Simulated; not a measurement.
# MoCl (quartet): one geometry, many settings

What do other methods and options give for MoCl (quartet) at this geometry, and how long do they take?

Method: the settings change from run to run; program: unnamed code, Gaussian basis.

21 further runs of the same task are left out: 8 for a known fault of the program, 5 that didn't finish, 8 set aside as unsound or not needed.

## Step 1: The system

The geometry is a PBE0/def2-TZVP stationary point (not a proven minimum) of the parent state, kept for this charge and spin. No spin-orbit coupling is included. Elements past krypton take def2 core potentials.

2 atoms, charge 0, spin multiplicity 4.

Atoms are counted from 1 here; the program's logs count them from 0.

Bond lengths: Mo1–Cl2 2.281 Å.

As a file:

```xyz
2

Mo    0.0000    0.0000    0.0000
Cl    0.0000    0.0000    2.2806
```

## Step 2: MP2 on ROHF/def2-SVP

in.yaml reads:

```yaml
crystal:
  periodic: [false, false, false]
  atoms:
    - {symbol: Mo, position_ang: [0.000000, 0.000000, 0.000000]}
    - {symbol: Cl, position_ang: [0.000000, 0.000000, 2.280600]}
basis:
  gaussian: {orbitals: def2-SVP}
magnetization: {spin_polarized: false, initial_magnetization: 3}
hamiltonian: {pseudopotentials: {relativity: scalar}}
correlation: {method: mp2, electrons: outside_noble_gas}
```

The run is started by

```console
$ dft run in.yaml --threads 1 --pin off --events-out ev --progress --plain --max-ram 2393MiB
```

The program printed, shortened:

```text
Functional definition: HF
  name "HF"
  cite "Fock, Z. Phys. 61, 126 (1930) doi:10.1007/BF01340294"
  parent pbe
[...]
485 factors; integrals over basis functions are off by at most 1.0e-3 eV
[...]
mean field -14370.32922696 eV, -528.0998585317 hartree, gradient 2.8e-6 eV, S^2 3.750000; 23 other end points of the search recorded, 0 dependent functions left out
[...]
unrestricted determinant -14371.30681682 eV, -528.1357842964 hartree, S^2 4.7603
9 core orbitals not correlated: weight in the atoms' cores, before any rotation towards them, 0.998 or more for the frozen orbitals, at most 0.001 for the correlated occupied ones
reference -14370.32922696 eV, -528.0998585317 hartree; 8, 5 occupied and 32, 35 virtual orbitals, 485 factors
second order -5.93808496 eV of doubles, -0.03486565 eV of singles
Total energy: -14376.30217757 eV, -528.3193604182 hartree
Relativity: scalar
```

It took 6 s on 1 thread of Arm Neoverse V1, shared host.

## Step 3: HF/def2-SVP

in.yaml, as its differences from that of step 2:

```diff
@@ -8,3 +8,3 @@
 magnetization: {spin_polarized: false, initial_magnetization: 3}
-hamiltonian: {pseudopotentials: {relativity: scalar}}
-correlation: {method: mp2, electrons: outside_noble_gas}
+hamiltonian: {xc: hf}
+output: {forces: true, orbitals: {seedname: orbitals}}
```

Launched as before.

The program printed, shortened:

```text
Functional definition: HF
  name "HF"
  cite "Fock, Z. Phys. 61, 126 (1930) doi:10.1007/BF01340294"
  parent pbe
[...]
485 factors; integrals over basis functions are off by at most 1.0e-3 eV
[...]
mean field -14336.35685145 eV, -526.8513967591 hartree, gradient 1.8e-5 eV, S^2 3.750000; 15 other end points of the search recorded, 0 dependent functions left out
[...]
reference -14336.35685145 eV, -526.8513967591 hartree; 17, 14 occupied and 32, 35 virtual orbitals, 485 factors
Total energy: -14336.35685145 eV, -526.8513967591 hartree
Atom 0 at     0.000000     0.000000     0.000000 Å, force     0.000000    -0.000000    -0.819040 eV/Å
Atom 1 at     0.000000     0.000000     2.280600 Å, force    -0.000000     0.000000     0.819040 eV/Å
Dipole moment:    -0.000000     0.000000    -1.204335 e Å
```

Run time: 4.5 s. Hardware: 1 thread of Arm Neoverse V1, shared host.

## Step 4: BCCD/def2-SVP

in.yaml reads:

```yaml
crystal:
  periodic: [false, false, false]
  atoms:
    - {symbol: Mo, position_ang: [0.000000, 0.000000, 0.000000]}
    - {symbol: Cl, position_ang: [0.000000, 0.000000, 2.280600]}
basis:
  gaussian: {orbitals: def2-SVP}
magnetization: {spin_polarized: true, initial_magnetization: 3}
hamiltonian: {xc: {name: r2SCAN}}
correlation: {method: bccd, electrons: outside_noble_gas}
```

The command is unchanged.

The program printed, shortened:

```text
Functional definition: r2SCAN
  name "r2SCAN"
  cite "Furness, Kaplan, Ning, Perdew & Sun, J. Phys. Chem. Lett. 11, 8208 (2020) doi:10.1021/acs.jpclett.0c02405"
  cite "Furness, Kaplan, Ning, Perdew & Sun, J. Phys. Chem. Lett. 11, 9248 (2020) doi:10.1021/acs.jpclett.0c03077"
  parent r2scan
[...]
485 factors; integrals over basis functions are off by at most 1.0e-3 eV
[...]
mean field -14372.65464430 eV, -528.1853160427 hartree, gradient 3.6e-6 eV, S^2 4.725281; 17 other end points of the search recorded, 0 dependent functions left out
9 core orbitals not correlated: weight in the atoms' cores, before any rotation towards them, 0.998 or more for the frozen orbitals, at most 0.002 for the correlated occupied ones
reference -14336.68410522 eV, -526.8634231132 hartree; 8, 5 occupied and 32, 35 virtual orbitals, 485 factors
second order -6.21680641 eV of doubles, -0.31649773 eV of singles
cycle   1  -6.51498349 eV  change    7.1e-3 eV  update   1.1e-1
[...]
cycle  38  -7.43710822 eV  change   -1.0e-6 eV  update   3.1e-6
WARN: the results are in doubt because among natural orbitals the method converges to other amplitudes
Total energy: -14344.12121343 eV, -527.1367317990 hartree
In doubt: among natural orbitals the method converges to other amplitudes
```

It took 51 s on 1 thread of Arm Neoverse V1, shared host.

From the report: ⟨S²⟩ of the determinant 4.725 (pure quartet: 3.75); correlation -7.4371 eV; largest double amplitude 0.29. The determinant is far from a pure spin state, so its energy mixes those of several spin states (harmless only where they are near-degenerate, as at dissociation). The program marks this result as in doubt; its last lines say why.

## Step 5: All runs side by side

 † marks a result that the program doubts.

| level | correlated | functions | energy (eV) | time |
| --- | --- | --- | --- | --- |
| MP2 on ROHF/def2-SVP (relativity set) | outside noble gas | 49 | -14376.3022 | 6 s |
| HF/def2-SVP |  | 49 | -14336.3569 | 4.5 s |
| BCCD/def2-SVP (on r2SCAN orbitals) † | outside noble gas | 49 | -14344.1212 | 51 s |

## Step 6: Summary of results

```
quantity                                       value
    runs                                           3
quickest                          HF/def2-SVP, 4.5 s
 slowest  BCCD/def2-SVP (on r2SCAN orbitals) †, 51 s
```

Total energies in different bases, with other cores or another treatment of relativity can't be set against each other. BCCD/def2-SVP (on r2SCAN orbitals) † took 11 times as long as HF/def2-SVP; the jobs differ in more than the method.
